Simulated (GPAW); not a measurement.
Runs of GPAW 26.7.0 on ZrCuGe2. It takes space group P4/nmm (No. 129, tetragonal). Conventional cell: a = 3.788 Å, b = 3.788 Å, c = 9.183 Å, α = 90.00°, β = 90.00°, γ = 90.00°. Zr (site symmetry 4mm) has 8 Ge at 2.81 to 2.89 Å and 4 Cu at 3.07 Å as nearest neighbours. Around Ge (site symmetry 4mm) lie 4 Cu at 2.46 Å and 4 Zr at 2.81 Å. Ge (site symmetry -4m2) has 4 Ge at 2.68 Å and 4 Zr at 2.89 Å as nearest neighbours. Around Cu (site symmetry -4m2) lie 4 Ge at 2.46 Å and 4 Cu at 2.68 Å. The cell comes from a database or a generator and needn't be the stable form of this composition.

```csv
task,level,potentials or basis,U,cell,band path,band points,optimizer,fmax,max steps,gap on the mesh (eV),pressure (GPa),relaxed volume (Å³/atom),largest force (eV/Å)
band structure,PBEsol,"PAW data sets generated in the run's folder for this functional, pw",-,as given,"GXMGZRAZ,XR,MA",60,-,-,-,-,-2.5,-,0.14
band structure,r2SCAN,"GPAW PAW data sets (gpaw-data 1.2.1), pw",-,as given,"GXMGZRAZ,XR,MA",60,-,-,-,-,0.1,-,(a)
band structure,PBEsol+U,"PAW data sets generated in the run's folder for this functional, pw",Cu d U = 8 eV,as given,"GXMGZRAZ,XR,MA",60,-,-,-,-,-2.2,-,0.24
band structure,PBEsol+U,"PAW data sets generated in the run's folder for this functional, pw",Cu d U = 4 eV,as given,"GXMGZRAZ,XR,MA",60,-,-,-,-,-2.4,-,0.17
relaxation of cell and atoms,PBEsol+D3(BJ),"PAW data sets generated in the run's folder for this functional, pw",-,relaxed,-,-,BFGS,0.02 eV/Å,60,none,-0.1,(c),-
band structure,PBEsol+U,"PAW data sets generated in the run's folder for this functional, pw",Cu d U = 1 eV,as given,"GXMGZRAZ,XR,MA",60,-,-,-,-,-2.5,-,0.15
relaxation of cell and atoms,PBEsol+D3,"PAW data sets generated in the run's folder for this functional, pw",-,relaxed,-,-,BFGS,0.02 eV/Å,60,none,-0.1,(b),0.01
band structure,PBEsol+U,"PAW data sets generated in the run's folder for this functional, pw",Cu d U = 2 eV,as given,"GXMGZRAZ,XR,MA",60,-,-,-,-,-2.5,-,0.15
```

Alike in all rows: no spin polarisation; k mesh 5 × 5 × 2; cutoff (eV) 600; smearing fermi-dirac 0.05 eV.

Q: Estimate the missing entries.

A: (a) 0.08; (b) 15.64; (c) 15.54.

Caveats: with these Cu and Au data sets, volumes or pressures lay over 1.5 % or 2 GPa off other programs in two to four cells of ten; U without spin polarisation on a metal has little footing (some runs); the U is typed as a test and isn't derived for this compound (some runs); the real-space grid changes only in steps as the cell moves (some runs); pairwise dispersion overbinds metals, which lowers pressure and volume (some runs); the PAW data sets were made with another functional, which shifts forces and pressure a little (some runs).

A k mesh can miss the band edges, and the runs leave out spin-orbit coupling on Ge, Zr.

A gap of «none» marks a metal or a gap under the smearing width.

Not every run made on this cell is shown here.

Wall times with 8 atoms in the input: PBEsol+U band structure (4 runs), 6.2 to 7 min each; PBEsol band structure, 7.1 min; PBEsol+D3(BJ) cell relaxation, 12 min; PBEsol+D3 cell relaxation, 13 min; r2SCAN band structure, 17 min. They ran on one thread of AMD EPYC 7R43 (Zen 3) or Arm Neoverse V1. The times give a sense of scale, and aren't a controlled comparison. The hosts were shared with other jobs.
